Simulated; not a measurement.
## Molecular dynamics of CsMgAsH$_{11}$O$_{10}$, charge -1

input.yaml

```yaml
accuracy: low
crystal:
  lattice:
    - [0.0, 5.182059, 5.182059]
    - [5.182059, 0.0, 5.182059]
    - [5.182059, 5.182059, 0.0]
  atoms:
    - { symbol: Cs, position: [0.75, 0.75, 0.75] }
    - { symbol: Mg, position: [0.0, 0.0, 0.0] }
    - { symbol: H, position: [0.841, 0.249, 0.249] }
    - { symbol: H, position: [0.661, 0.249, 0.841] }
    - { symbol: H, position: [0.249, 0.841, 0.661] }
    - { symbol: H, position: [0.249, 0.661, 0.249] }
    - { symbol: H, position: [0.661, 0.249, 0.249] }
    - { symbol: H, position: [0.249, 0.841, 0.249] }
    - { symbol: H, position: [0.249, 0.661, 0.841] }
    - { symbol: H, position: [0.841, 0.661, 0.249] }
    - { symbol: H, position: [0.249, 0.249, 0.661] }
    - { symbol: H, position: [0.249, 0.249, 0.841] }
    - { symbol: H, position: [0.661, 0.841, 0.249] }
    - { symbol: As, position: [0.25, 0.25, 0.25] }
    - { symbol: O, position: [0.7969, 0.2031, 0.2031] }
    - { symbol: O, position: [0.7969, 0.2031, 0.7969] }
    - { symbol: O, position: [0.2031, 0.7969, 0.7969] }
    - { symbol: O, position: [0.2031, 0.7969, 0.2031] }
    - { symbol: O, position: [0.7969, 0.7969, 0.2031] }
    - { symbol: O, position: [0.2031, 0.2031, 0.7969] }
    - { symbol: O, position: [0.3455, 0.3455, 0.3455] }
    - { symbol: O, position: [0.9635, 0.3455, 0.3455] }
    - { symbol: O, position: [0.3455, 0.3455, 0.9635] }
    - { symbol: O, position: [0.3455, 0.9635, 0.3455] }
total_charge: -1
basis:
  ecutwfc: 420.0
kpoints:
  mp_grid: { grid: [2, 2, 2] }
hamiltonian:
  xc: pbesol
scf:
  occupations: { method: fermi_dirac, width: 0.05 }
  lower_state_search: "off"
md:
  timestep: 0.75
  n_steps: 90
  ensemble: nve
  temperature: 1800.0
  initial_velocities: maxwell_boltzmann
  seed: 559287
```

Run as:

```bash
$ dft run input.yaml --threads 1 --pin off --max-ram 3072MiB --backend cpu --events-out ev --progress --plain --runs-dir out
```

It starts from an unrelaxed structure (largest force component 16.02 eV/Å).

Output, in part (step lines):

```
md step     0: t =     0.00 fs  T =  1800.0 K  F+E_penalty+E_count = -18082.21385086 eV  E_kin = 5.351364 eV  conserved = -18076.86248691 eV  (12 SCF iters)
md step     1: t =     0.75 fs  T =  3316.6 K  F+E_penalty+E_count = -18087.54240909 eV  E_kin = 9.860309 eV  conserved = -18077.68209971 eV  (11 SCF iters)
md step     2: t =     1.50 fs  T =  5111.1 K  F+E_penalty+E_count = -18093.14035407 eV  E_kin = 15.195076 eV  conserved = -18077.94527840 eV  (12 SCF iters)
md step     3: t =     2.25 fs  T =  5138.1 K  F+E_penalty+E_count = -18092.92260924 eV  E_kin = 15.275484 eV  conserved = -18077.64712557 eV  (12 SCF iters)
md step     4: t =     3.00 fs  T =  4117.0 K  F+E_penalty+E_count = -18089.69216560 eV  E_kin = 12.239648 eV  conserved = -18077.45251771 eV  (12 SCF iters)
md step     5: t =     3.75 fs  T =  2929.0 K  F+E_penalty+E_count = -18086.08926250 eV  E_kin = 8.707859 eV  conserved = -18077.38140371 eV  (11 SCF iters)
md step     6: t =     4.50 fs  T =  1954.8 K  F+E_penalty+E_count = -18083.17508758 eV  E_kin = 5.811561 eV  conserved = -18077.36352663 eV  (9 SCF iters)
md step     7: t =     5.25 fs  T =  1307.1 K  F+E_penalty+E_count = -18081.24596237 eV  E_kin = 3.886020 eV  conserved = -18077.35994281 eV  (10 SCF iters)
[... lines left out ...]
md step    90: t =    67.50 fs  T =  2584.1 K  F+E_penalty+E_count = -18085.11258663 eV  E_kin = 7.682345 eV  conserved = -18077.43024184 eV  (10 SCF iters)
```

The steps, from the saved trajectory:

| time (fs) | T (K) | potential energy less start (eV) | conserved less start (meV/atom) |
| --- | --- | --- | --- |
| 0.0 | 1800 | 0.000 | 0.00 |
| 2.2 | 5138 | -10.709 | -32.69 |
| 4.5 | 1955 | -0.961 | -20.88 |
| 6.8 | 1064 | 1.686 | -20.92 |
| 9.0 | 2693 | -3.252 | -24.85 |
| 11.2 | 3605 | -6.211 | -35.12 |
| 13.5 | 3747 | -6.676 | -37.00 |
| 15.8 | 2912 | -3.920 | -25.65 |
| 18.0 | 2000 | -1.165 | -23.76 |
| 20.2 | 974 | 1.973 | -20.14 |
| 22.5 | 1941 | -0.998 | -24.14 |
| 24.8 | 2568 | -2.905 | -25.96 |
| 27.0 | 2641 | -3.012 | -21.36 |
| 29.2 | 2963 | -4.164 | -29.40 |
| 31.5 | 2439 | -2.513 | -25.59 |
| 33.8 | 2505 | -2.666 | -23.80 |
| 36.0 | 2336 | -2.135 | -22.60 |
| 38.2 | 3029 | -4.321 | -27.83 |
| 40.5 | 3228 | -4.962 | -29.83 |
| 42.8 | 2693 | -3.231 | -24.06 |
| 45.0 | 2840 | -3.685 | -24.73 |
| 47.2 | 3347 | -5.236 | -26.57 |
| 49.5 | 3292 | -5.064 | -26.17 |
| 51.8 | 2894 | -3.885 | -26.40 |
| 54.0 | 2183 | -1.694 | -23.20 |
| 56.2 | 2114 | -1.493 | -23.28 |
| 58.5 | 3500 | -5.792 | -30.81 |
| 60.8 | 2575 | -2.825 | -21.65 |
| 63.0 | 2981 | -4.135 | -26.03 |
| 65.2 | 2295 | -2.053 | -24.16 |
| 67.5 | 2584 | -2.899 | -23.66 |

The run went to its last step. The conserved energy wandered by up to 45.1 meV per atom (net -23.7 meV per atom), which is poor conservation. The system heated up, since it started high on the potential surface and ran downhill. A run of 0.068 ps of so small a system gives no equilibrium averages. Limits of this set-up: coarse k mesh, low accuracy level, charged cell in a uniform background, uncorrected.

Mean squared displacements from the first frame to the last, about the centre of mass: Cs 0.19 Å², Mg 0.01 Å², H 0.69 Å², As 0.09 Å², O 0.32 Å².

Last frame:

```xyz
24
Lattice="0.0000 5.1821 5.1821 5.1821 0.0000 5.1821 5.1821 5.1821 0.0000" Properties=species:S:1:pos:R:3
Cs 7.894 8.033 7.439
Mg 0.020 -0.094 0.044
H 2.692 5.289 6.197
H 4.736 7.898 5.102
H 8.179 4.509 5.757
H 4.935 3.134 5.118
H 2.621 3.911 4.510
H 6.162 2.053 5.866
H 7.305 5.449 4.254
H 4.804 6.005 7.533
H 3.407 4.533 2.765
H 5.220 4.612 2.122
H 6.071 4.768 7.931
As 2.522 2.437 2.843
O 2.163 4.992 5.380
O 5.867 8.366 5.421
O 8.490 4.801 4.981
O 5.608 2.157 5.135
O 4.948 5.194 8.165
O 4.393 5.155 2.354
O 3.196 3.547 3.906
O 3.369 6.855 6.804
O 6.938 6.352 3.762
O 6.220 3.245 7.402
```

Time of the run: 7.4 min on 1 thread of Intel(R) Xeon(R) 6975P-C (Granite Rapids), on a shared host, peak memory 0.75 GiB.
